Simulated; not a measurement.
# C3H9NbO: single points with varied inputs

How do the results and run time of C3H9NbO respond when the settings are drawn wide?

Program: an electronic-structure code, Gaussian basis. Level of theory: the settings change from run to run. These are calculated values, not measurements.

## 1. The geometry

An earlier PBE0-D4 in a triple-zeta def2 set relaxation fixed the geometry. Nb takes a core potential in def2 sets; no spin-orbit term is included.

SMILES `[CH3][Nb]([CH3])([CH3])=[O]`, 14 atoms, charge 0, spin multiplicity 1.

Atoms are counted from 1 here; the program's logs count them from 0.

Bond lengths: C1–Nb2 2.150 Å, C1–H6 1.099 Å, C1–H7 1.099 Å, C1–H8 1.090 Å, Nb2–C3 2.153 Å, Nb2–C4 2.153 Å, Nb2–O5 1.689 Å, C3–H9 1.094 Å, C3–H10 1.097 Å, C3–H11 1.097 Å, C4–H12 1.097 Å, C4–H13 1.094 Å, C4–H14 1.096 Å. Angles: Nb2–C1–H6 108.7°, Nb2–C1–H7 108.1°, Nb2–C1–H8 115.1°, H6–C1–H7 107.4°, H6–C1–H8 108.8°, H7–C1–H8 108.6°, C1–Nb2–C3 112.4°, C1–Nb2–C4 112.2°, C1–Nb2–O5 107.8°, C3–Nb2–C4 111.7°, C3–Nb2–O5 106.2°, C4–Nb2–O5 106.1°, Nb2–C3–H9 112.4°, Nb2–C3–H10 110.5°, Nb2–C3–H11 109.3°, H9–C3–H10 108.8°, H9–C3–H11 107.6°, H10–C3–H11 108.2° and more.

Geometry (Å):

```
C    -1.71010    1.17386   -0.07194
Nb    0.22268    0.27049   -0.33685
C     1.42266    0.36255    1.44819
C     0.08509   -1.73822   -1.09943
O     1.05118    1.15977   -1.50903
H    -2.48000    0.39816   -0.18660
H    -1.77265    1.54823    0.95977
H    -1.93459    1.99492   -0.75357
H     1.76988    1.37668    1.66461
H     0.85596   -0.00888    2.31094
H     2.30866   -0.27174    1.32158
H    -0.36804   -2.40036   -0.35124
H     1.07095   -2.13261   -1.36467
H    -0.53458   -1.76216   -2.00295
```

## 2. r2SCAN0/def2-SVP

This run has charge +1, multiplicity 2, atoms shaken by 0.08 Å, high accuracy.

The input, in.yaml:

```yaml
crystal:
  periodic: [false, false, false]
  atoms:
    - {symbol: C, position_ang: [-1.731098, 1.183912, -0.038352]}
    - {symbol: Nb, position_ang: [0.302654, 0.219457, -0.333648]}
    - {symbol: C, position_ang: [1.248400, 0.247574, 1.393314]}
    - {symbol: C, position_ang: [0.069060, -1.811474, -1.153162]}
    - {symbol: O, position_ang: [1.025600, 1.298296, -1.506282]}
    - {symbol: H, position_ang: [-2.580936, 0.504740, -0.061529]}
    - {symbol: H, position_ang: [-1.927376, 1.559354, 1.008376]}
    - {symbol: H, position_ang: [-1.997547, 1.934817, -0.875720]}
    - {symbol: H, position_ang: [1.738948, 1.328766, 1.571859]}
    - {symbol: H, position_ang: [0.874682, -0.110190, 2.338701]}
    - {symbol: H, position_ang: [2.278961, -0.202330, 1.432492]}
    - {symbol: H, position_ang: [-0.515244, -2.410285, -0.331236]}
    - {symbol: H, position_ang: [1.172757, -2.079222, -1.380227]}
    - {symbol: H, position_ang: [-0.513199, -1.902824, -2.010275]}
basis:
  gaussian: {orbitals: def2-SVP}
total_charge: 1
magnetization: {spin_polarized: true, initial_magnetization: 1}
hamiltonian: {xc: {name: r2SCAN0}}
accuracy: high
output: {forces: true}
```

Command:

```
$ dft run in.yaml --threads 4 --pin off --events-out ev --progress --plain --max-ram 11315MiB
```

Standard output, shortened:

```text
Functional definition: r2SCAN0
  name "r2SCAN0"
  cite "Bursch, Neugebauer, Ehlert & Grimme, J. Chem. Phys. 156, 134105 (2022) doi:10.1063/5.0086040"
  cite "Furness, Kaplan, Ning, Perdew & Sun, J. Phys. Chem. Lett. 11, 8208 (2020) doi:10.1021/acs.jpclett.0c02405"
  cite "Furness, Kaplan, Ning, Perdew & Sun, J. Phys. Chem. Lett. 11, 9248 (2020) doi:10.1021/acs.jpclett.0c03077"
  parent r2scan
[...]
3232 factors; integrals over basis functions are off by at most 2.2e-8 eV
[...]
mean field -6837.22466126 eV, -251.2633718641 hartree, gradient 8.0e-8 eV, S^2 0.768626; 7 other end points of the search recorded, 0 dependent functions left out
[...]
reference -6837.22466842 eV, -251.2633721273 hartree; 24, 23 occupied and 108, 109 virtual orbitals, 3232 factors
Total energy: -6837.22466842 eV, -251.2633721273 hartree
Atom 0 at    -1.731098     1.183912    -0.038352 Å, force     0.438917     0.480353    -0.468110 eV/Å
Atom 1 at     0.302654     0.219457    -0.333648 Å, force    -1.875327     3.757556    -3.872856 eV/Å
Atom 2 at     1.248400     0.247574     1.393314 Å, force     4.316949     2.615263     2.163200 eV/Å
Atom 3 at     0.069060    -1.811474    -1.153162 Å, force     0.837753    -3.866200     1.902118 eV/Å
Atom 4 at     1.025600     1.298296    -1.506282 Å, force    -1.060432    -2.159866     2.804798 eV/Å
Atom 5 at    -2.580936     0.504740    -0.061529 Å, force    -0.106300    -1.079963    -0.411032 eV/Å
Atom 6 at    -1.927376     1.559354     1.008376 Å, force     0.803374     0.381866    -0.857912 eV/Å
Atom 7 at    -1.997547     1.934817    -0.875720 Å, force     0.804181    -0.750116     1.513491 eV/Å
Atom 8 at     1.738948     1.328766     1.571859 Å, force    -1.570066    -1.669514    -0.273805 eV/Å
Atom 9 at     0.874682    -0.110190     2.338701 Å, force    -1.051962    -0.090482     0.546656 eV/Å
Atom 10 at     2.278961    -0.202330     1.432492 Å, force    -0.395511    -0.363444    -0.756219 eV/Å
Atom 11 at    -0.515244    -2.410285    -0.331236 Å, force     1.408158     1.339111    -0.840692 eV/Å
Atom 12 at     1.172757    -2.079222    -1.380227 Å, force    -1.281336     0.839062     0.730185 eV/Å
Atom 13 at    -0.513199    -1.902824    -2.010275 Å, force    -1.268399     0.566375    -2.179822 eV/Å
Dipole moment:    -0.111284    -1.207838     0.313242 e Å
```

Wall time 60 s (4 threads of Arm Neoverse V1, shared host); peak memory 1.2 GiB.

Largest force 5.713 eV/Å, ⟨S²⟩ 0.769.

## 3. RPA/cc-pVTZ-DK

Options: charge +1, multiplicity 2, high accuracy.

The input, in.yaml:

```yaml
crystal:
  periodic: [false, false, false]
  atoms:
    - {symbol: C, position_ang: [-1.710100, 1.173855, -0.071937]}
    - {symbol: Nb, position_ang: [0.222682, 0.270495, -0.336850]}
    - {symbol: C, position_ang: [1.422661, 0.362551, 1.448192]}
    - {symbol: C, position_ang: [0.085087, -1.738216, -1.099428]}
    - {symbol: O, position_ang: [1.051183, 1.159767, -1.509029]}
    - {symbol: H, position_ang: [-2.479998, 0.398165, -0.186605]}
    - {symbol: H, position_ang: [-1.772653, 1.548230, 0.959773]}
    - {symbol: H, position_ang: [-1.934589, 1.994923, -0.753575]}
    - {symbol: H, position_ang: [1.769875, 1.376678, 1.664608]}
    - {symbol: H, position_ang: [0.855962, -0.008883, 2.310938]}
    - {symbol: H, position_ang: [2.308664, -0.271735, 1.321581]}
    - {symbol: H, position_ang: [-0.368043, -2.400356, -0.351242]}
    - {symbol: H, position_ang: [1.070946, -2.132611, -1.364674]}
    - {symbol: H, position_ang: [-0.534576, -1.762161, -2.002952]}
basis:
  gaussian: {orbitals: cc-pVTZ-DK}
total_charge: 1
magnetization: {spin_polarized: true, initial_magnetization: 1}
hamiltonian: {xc: {name: HF}}
correlation: {method: rpa}
accuracy: high
```

Launched as before.

Standard output, shortened:

```text
Functional definition: HF
  name "HF"
  cite "Fock, Z. Phys. 61, 126 (1930) doi:10.1007/BF01340294"
  parent pbe
[...]
5858 factors; integrals over basis functions are off by at most 2.3e-8 eV
[...]
mean field -109139.26955491 eV, -4010.7941788889 hartree, gradient 1.7e-8 eV, S^2 0.761033; 8 other end points of the search recorded, 0 dependent functions left out
18 core orbitals not correlated: weight in the atoms' cores, before any rotation towards them, 1.000 or more for the frozen orbitals, at most 0.000 for the correlated occupied ones
reference -109139.26955491 eV, -4010.7941788889 hartree; 20, 19 occupied and 285, 286 virtual orbitals, 5858 factors
Total energy: -109177.48347893 eV, -4012.1985146944 hartree
Relativity: scalar
```

It took 4.7 min on 4 threads of Arm Neoverse V1, shared host; peak memory 4.2 GiB.

⟨S²⟩ 0.761.

## 4. B2PLYP/def2-TZVPP

Changes to in.yaml since step 3:

```diff
@@ -18,7 +18,4 @@
 basis:
-  gaussian: {orbitals: cc-pVTZ-DK}
-total_charge: 1
-magnetization: {spin_polarized: true, initial_magnetization: 1}
-hamiltonian: {xc: {name: HF}}
-correlation: {method: rpa}
-accuracy: high
+  gaussian: {orbitals: def2-TZVPP}
+hamiltonian: {xc: {name: B2PLYP}}
+output: {forces: true}
```

Launched as before.

Standard output, shortened:

```text
Functional definition: B2PLYP
  name "B2PLYP"
  cite "Grimme, J. Chem. Phys. 124, 034108 (2006) doi:10.1063/1.2148954"
  cite "Becke, Phys. Rev. A 38, 3098 (1988) doi:10.1103/PhysRevA.38.3098"
  cite "Lee, Yang & Parr, Phys. Rev. B 37, 785 (1988) doi:10.1103/PhysRevB.37.785"
[...]
1833 factors; integrals over basis functions are off by at most 1.1e-3 eV
[...]
mean field -6841.27122571 eV, -251.4120803645 hartree, gradient 1.8e-6 eV, S^2 0.000000; 0 other end points of the search recorded, 0 dependent functions left out
4 core orbitals not correlated: weight in the atoms' cores, before any rotation towards them, 1.000 or more for the frozen orbitals, at most 0.000 for the correlated occupied ones
reference -6841.27144213 eV, -251.4120883181 hartree; 20, 20 occupied and 282, 282 virtual orbitals, 1833 factors
second order -42.62570295 eV of doubles, -0.00000000 eV of singles
[...]
Atom 4 at     1.051183     1.159767    -1.509029 Å, force     0.540446     0.576135    -0.761615 eV/Å
Atom 5 at    -2.479998     0.398165    -0.186605 Å, force     0.073261     0.059663     0.008705 eV/Å
Atom 6 at    -1.772653     1.548230     0.959773 Å, force     0.015332    -0.033940    -0.084872 eV/Å
Atom 7 at    -1.934589     1.994923    -0.753575 Å, force    -0.005847    -0.064014     0.065759 eV/Å
Atom 8 at     1.769875     1.376678     1.664608 Å, force    -0.022660    -0.082094    -0.003609 eV/Å
Atom 9 at     0.855962    -0.008883     2.310938 Å, force     0.042349     0.031789    -0.084514 eV/Å
Atom 10 at     2.308664    -0.271735     1.321581 Å, force    -0.067623     0.048233     0.008437 eV/Å
Atom 11 at    -0.368043    -2.400356    -0.351242 Å, force     0.039602     0.067860    -0.059556 eV/Å
Atom 12 at     1.070946    -2.132611    -1.364674 Å, force    -0.078292     0.022013     0.019374 eV/Å
Atom 13 at    -0.534576    -1.762161    -2.002952 Å, force     0.045466    -0.000535     0.069635 eV/Å
Dipole moment:    -0.247312    -0.262131     0.346218 e Å
```

Run time: 26 s. Hardware: 4 threads of Arm Neoverse V1, shared host; peak memory 1.1 GiB.

Largest force 1.097 eV/Å, dipole 2.40 D.

## 5. RPA/def2-SVPD

Set apart from the defaults: unrestricted orbitals, correlated electrons set to all, high accuracy.

Changes to in.yaml since step 4:

```diff
@@ -18,4 +18,6 @@
 basis:
-  gaussian: {orbitals: def2-TZVPP}
-hamiltonian: {xc: {name: B2PLYP}}
-output: {forces: true}
+  gaussian: {orbitals: def2-SVPD}
+magnetization: {spin_polarized: true, initial_magnetization: 0}
+hamiltonian: {xc: {name: r2SCAN}}
+correlation: {method: rpa, electrons: all}
+accuracy: high
```

The command is unchanged.

Standard output, shortened:

```text
Functional definition: r2SCAN
  name "r2SCAN"
  cite "Furness, Kaplan, Ning, Perdew & Sun, J. Phys. Chem. Lett. 11, 8208 (2020) doi:10.1021/acs.jpclett.0c02405"
  cite "Furness, Kaplan, Ning, Perdew & Sun, J. Phys. Chem. Lett. 11, 9248 (2020) doi:10.1021/acs.jpclett.0c03077"
  parent r2scan
[...]
3893 factors; integrals over basis functions are off by at most 3.3e-9 eV
[...]
mean field -6850.92663127 eV, -251.7669099742 hartree, gradient 8.9e-8 eV, S^2 0.000000; 0 other end points of the search recorded, 0 dependent functions left out
reference -6799.93941578 eV, -249.8931643656 hartree; 24, 24 occupied and 165, 165 virtual orbitals, 3893 factors
Total energy: -6841.96956019 eV, -251.4377436833 hartree
```

It took 56 s on 4 threads of Arm Neoverse V1, shared host; peak memory 1.9 GiB.

⟨S²⟩ 0.000.

## 6. wPBEh/def2-SVPD

Set apart from the defaults: atoms shaken by 0.08 Å, density fitting with def2-universal-jkfit, relativity set to scalar.

The input, in.yaml:

```yaml
crystal:
  periodic: [false, false, false]
  atoms:
    - {symbol: C, position_ang: [-1.732612, 1.107750, -0.080399]}
    - {symbol: Nb, position_ang: [0.350050, 0.352316, -0.318149]}
    - {symbol: C, position_ang: [1.424359, 0.401582, 1.545513]}
    - {symbol: C, position_ang: [0.049108, -1.678709, -1.076390]}
    - {symbol: O, position_ang: [1.227534, 1.236098, -1.589130]}
    - {symbol: H, position_ang: [-2.572870, 0.529730, -0.086583]}
    - {symbol: H, position_ang: [-1.743386, 1.523793, 0.843478]}
    - {symbol: H, position_ang: [-1.803315, 1.994935, -0.707537]}
    - {symbol: H, position_ang: [1.722967, 1.357219, 1.759565]}
    - {symbol: H, position_ang: [0.774990, -0.047200, 2.367133]}
    - {symbol: H, position_ang: [2.291314, -0.314221, 1.298418]}
    - {symbol: H, position_ang: [-0.268955, -2.485007, -0.315275]}
    - {symbol: H, position_ang: [1.027297, -2.305466, -1.334288]}
    - {symbol: H, position_ang: [-0.479359, -1.811230, -2.146775]}
basis:
  gaussian: {orbitals: def2-SVPD, fitting: {mean_field: def2-universal-jkfit}}
hamiltonian: {xc: {name: wPBEh}, pseudopotentials: {relativity: scalar}}
output: {forces: true}
```

Same command.

Standard output, shortened:

```text
Functional definition: wPBEh
  name "wPBEh"
  cite "Heyd, Scuseria & Ernzerhof, J. Chem. Phys. 118, 8207 (2003) doi:10.1063/1.1564060"
  cite "Krukau, Vydrov, Izmaylov & Scuseria, J. Chem. Phys. 125, 224106 (2006) doi:10.1063/1.2404663"
  cite "Heyd & Scuseria, J. Chem. Phys. 120, 7274 (2004) doi:10.1063/1.1668634"
  cite "Ernzerhof & Perdew, J. Chem. Phys. 109, 3313 (1998) doi:10.1063/1.476928"
  cite "Perdew, Burke & Ernzerhof, Phys. Rev. Lett. 77, 3865 (1996) doi:10.1103/PhysRevLett.77.3865"
  parent pbe
[...]
719 factors; integrals over basis functions are off by at most 3.0e-1 eV
719 factors; integrals over basis functions are off by at most 1.8e-7 eV
[...]
mean field -6847.83431997 eV, -251.6532696301 hartree, gradient 2.6e-5 eV, S^2 0.000000; 0 other end points of the search recorded, 0 dependent functions left out
[...]
Atom 4 at     1.227534     1.236098    -1.589130 Å, force    -1.787702    -1.561806     2.785145 eV/Å
Atom 5 at    -2.572870     0.529730    -0.086583 Å, force    -2.542936    -2.163204    -0.636412 eV/Å
Atom 6 at    -1.743386     1.523793     0.843478 Å, force     0.281634     1.536090     3.915075 eV/Å
Atom 7 at    -1.803315     1.994935    -0.707537 Å, force    -0.358309     0.096113    -0.661480 eV/Å
Atom 8 at     1.722967     1.357219     1.759565 Å, force     1.267641     2.750882     0.911587 eV/Å
Atom 9 at     0.774990    -0.047200     2.367133 Å, force     0.708301     0.454297    -0.756478 eV/Å
Atom 10 at     2.291314    -0.314221     1.298418 Å, force    -0.784785     0.953592     0.562271 eV/Å
Atom 11 at    -0.268955    -2.485007    -0.315275 Å, force    -0.610148     1.325161    -0.777441 eV/Å
Atom 12 at     1.027297    -2.305466    -1.334288 Å, force    -1.006719     1.712682     0.266641 eV/Å
Atom 13 at    -0.479359    -1.811230    -2.146775 Å, force     0.581571     0.471954     2.457147 eV/Å
Dipole moment:    -0.227425    -0.328296     0.553958 e Å
```

Run time: 3.7 s. Hardware: 4 threads of Arm Neoverse V1, shared host; peak memory 0.54 GiB.

Largest force 4.717 eV/Å, dipole 3.28 D.

## 7. PBEsol/def2-SVPD

The input, in.yaml:

```yaml
crystal:
  periodic: [false, false, false]
  atoms:
    - {symbol: C, position_ang: [-1.710100, 1.173855, -0.071937]}
    - {symbol: Nb, position_ang: [0.222682, 0.270495, -0.336850]}
    - {symbol: C, position_ang: [1.422661, 0.362551, 1.448192]}
    - {symbol: C, position_ang: [0.085087, -1.738216, -1.099428]}
    - {symbol: O, position_ang: [1.051183, 1.159767, -1.509029]}
    - {symbol: H, position_ang: [-2.479998, 0.398165, -0.186605]}
    - {symbol: H, position_ang: [-1.772653, 1.548230, 0.959773]}
    - {symbol: H, position_ang: [-1.934589, 1.994923, -0.753575]}
    - {symbol: H, position_ang: [1.769875, 1.376678, 1.664608]}
    - {symbol: H, position_ang: [0.855962, -0.008883, 2.310938]}
    - {symbol: H, position_ang: [2.308664, -0.271735, 1.321581]}
    - {symbol: H, position_ang: [-0.368043, -2.400356, -0.351242]}
    - {symbol: H, position_ang: [1.070946, -2.132611, -1.364674]}
    - {symbol: H, position_ang: [-0.534576, -1.762161, -2.002952]}
basis:
  gaussian: {orbitals: def2-SVPD}
hamiltonian: {xc: {name: PBEsol}}
output: {forces: true}
```

Launched as before.

Standard output, shortened:

```text
Functional definition: PBEsol
  name "PBEsol"
  cite "Perdew et al., Phys. Rev. Lett. 100, 136406 (2008) doi:10.1103/PhysRevLett.100.136406"
  cite "Perdew, Burke & Ernzerhof, Phys. Rev. Lett. 77, 3865 (1996) doi:10.1103/PhysRevLett.77.3865"
  parent pbesol
[...]
1545 factors; their error is unknown
[...]
mean field -6823.01533987 eV, -250.7411889344 hartree, gradient 6.1e-5 eV, S^2 0.000000; 0 other end points of the search recorded, 0 dependent functions left out
[...]
reference -6823.01540808 eV, -250.7411914409 hartree; 24, 24 occupied and 165, 165 virtual orbitals, 1545 factors
Total energy: -6823.01540808 eV, -250.7411914409 hartree
Atom 0 at    -1.710100     1.173855    -0.071937 Å, force     0.604455    -0.226522    -0.144774 eV/Å
Atom 1 at     0.222682     0.270495    -0.336850 Å, force    -0.563045    -0.619339     0.807932 eV/Å
[...]
Atom 4 at     1.051183     1.159767    -1.509029 Å, force     0.455565     0.497385    -0.650216 eV/Å
Atom 5 at    -2.479998     0.398165    -0.186605 Å, force    -0.371599    -0.415471    -0.059566 eV/Å
Atom 6 at    -1.772653     1.548230     0.959773 Å, force    -0.007487     0.179322     0.527831 eV/Å
Atom 7 at    -1.934589     1.994923    -0.753575 Å, force    -0.125600     0.461064    -0.378844 eV/Å
Atom 8 at     1.769875     1.376678     1.664608 Å, force     0.199001     0.542764     0.111039 eV/Å
Atom 9 at     0.855962    -0.008883     2.310938 Å, force    -0.312996    -0.196808     0.425409 eV/Å
Atom 10 at     2.308664    -0.271735     1.321581 Å, force     0.464617    -0.327666    -0.080685 eV/Å
Atom 11 at    -0.368043    -2.400356    -0.351242 Å, force    -0.233931    -0.318435     0.403059 eV/Å
Atom 12 at     1.070946    -2.132611    -1.364674 Å, force     0.530162    -0.203662    -0.154706 eV/Å
Atom 13 at    -0.534576    -1.762161    -2.002952 Å, force    -0.317286    -0.004301    -0.480599 eV/Å
Dipole moment:    -0.278810    -0.301270     0.394369 e Å
```

Run time: 2.8 s. Hardware: 4 threads of Arm Neoverse V1, shared host.

Largest force 1.163 eV/Å, dipole 2.73 D.

## 8. wPBEh/def2-TZVP

Options: multiplicity 3, atoms shaken by 0.08 Å.

The input, in.yaml:

```yaml
crystal:
  periodic: [false, false, false]
  atoms:
    - {symbol: C, position_ang: [-1.707290, 1.208786, -0.101214]}
    - {symbol: Nb, position_ang: [0.173526, 0.257185, -0.443735]}
    - {symbol: C, position_ang: [1.309097, 0.305539, 1.401861]}
    - {symbol: C, position_ang: [0.065897, -1.567108, -1.110142]}
    - {symbol: O, position_ang: [1.133084, 1.116053, -1.541004]}
    - {symbol: H, position_ang: [-2.492585, 0.389357, -0.119272]}
    - {symbol: H, position_ang: [-1.702905, 1.583654, 0.872830]}
    - {symbol: H, position_ang: [-1.951151, 2.085651, -0.639151]}
    - {symbol: H, position_ang: [1.800539, 1.387286, 1.558639]}
    - {symbol: H, position_ang: [0.907062, 0.084689, 2.432866]}
    - {symbol: H, position_ang: [2.360949, -0.204675, 1.406800]}
    - {symbol: H, position_ang: [-0.319697, -2.481217, -0.348122]}
    - {symbol: H, position_ang: [1.069454, -2.171207, -1.334521]}
    - {symbol: H, position_ang: [-0.520276, -1.671966, -2.036263]}
basis:
  gaussian: {orbitals: def2-TZVP}
magnetization: {spin_polarized: true, initial_magnetization: 2}
hamiltonian: {xc: {name: wPBEh}}
```

Launched as before.

Standard output, shortened:

```text
Functional definition: wPBEh
  name "wPBEh"
  cite "Heyd, Scuseria & Ernzerhof, J. Chem. Phys. 118, 8207 (2003) doi:10.1063/1.1564060"
  cite "Krukau, Vydrov, Izmaylov & Scuseria, J. Chem. Phys. 125, 224106 (2006) doi:10.1063/1.2404663"
  cite "Heyd & Scuseria, J. Chem. Phys. 120, 7274 (2004) doi:10.1063/1.1668634"
  cite "Ernzerhof & Perdew, J. Chem. Phys. 109, 3313 (1998) doi:10.1063/1.476928"
  cite "Perdew, Burke & Ernzerhof, Phys. Rev. Lett. 77, 3865 (1996) doi:10.1103/PhysRevLett.77.3865"
  parent pbe
[...]
1458 factors; their error is unknown
123 factors; integrals over basis functions are off by at most 6.8e-7 eV
[...]
mean field -6847.25243993 eV, -251.6318859329 hartree, gradient 5.6e-6 eV, S^2 2.009366; 8 other end points of the search recorded, 0 dependent functions left out
reference -6847.25250987 eV, -251.6318885033 hartree; 25, 23 occupied and 193, 195 virtual orbitals, 1458 factors
Total energy: -6847.25250987 eV, -251.6318885033 hartree
```

It took 30 s on 4 threads of Arm Neoverse V1, shared host; peak memory 1.1 GiB.

⟨S²⟩ 2.009.

(Part 1 of 2 ends here.)
